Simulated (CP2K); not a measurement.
Ge2W in CP2K: the effect of functional

The system is Ge2W.

```
CELL_PARAMETERS angstrom
4.72106 0.00000 0.00000
2.38633 4.07355 0.00000
-3.55370 -2.03678 2.34759
ATOMIC_POSITIONS crystal
W 0.00000 0.00000 0.00000
Ge 0.66670 0.66670 0.00000
Ge 0.33330 0.33330 0.00000
```

Alike in all runs:

```yaml
Program: CP2K 2026.2
Task: single point
Potentials_or_basis: POTENTIAL_UZH W GTH-PBE-q14, Ge GTH-PBE-q4; TZVP-MOLOPT-PBE-GTH basis
Density_cutoff: 9184 eV
k_mesh: 11 × 11 × 11
Occupations: fermi-dirac, width 0.05 eV
Spin: no spin polarisation
```

One run gave: pressure 5.5 GPa; largest force 0.62 eV/Å. Which functional did it use?
A. rev-vdW-DF2
B. PBE
C. LDA
D. PBEsol
E. HLE17

B.

```csv
functional,pressure (GPa),largest force (eV/Å)
PBE,5.5,0.62
LDA,2.0,0.70
PBEsol,2.7,0.65
BEEF-vdW,4.8,0.60
RPBE,6.5,0.59
rev-vdW-DF2,6.5,0.66
HLE17,-14.8,0.89
```

Caveats: the cell's inner coordinates are idealised or old, which leaves forces on the atoms; the basis of atomic orbitals isn't converged, which shifts pressures, moduli and gaps; the potentials were made for another functional, which shifts forces and pressure (some runs); the potentials were made for a functional far from this one (some runs).

Time and hardware: 7 timed runs behind this (inputs of 3 atoms) took 2.5 to 5.4 min of wall time each (median 2.6 min), on one thread of Intel Xeon Platinum 8259CL (Skylake/Cascade Lake). Among them: LDA single point, 2.5 min; PBEsol single point, 2.5 min; BEEF-vdW single point, 2.7 min; HLE17 single point, 5.4 min. Each time covers all that its run computed. The hosts were shared with other jobs.
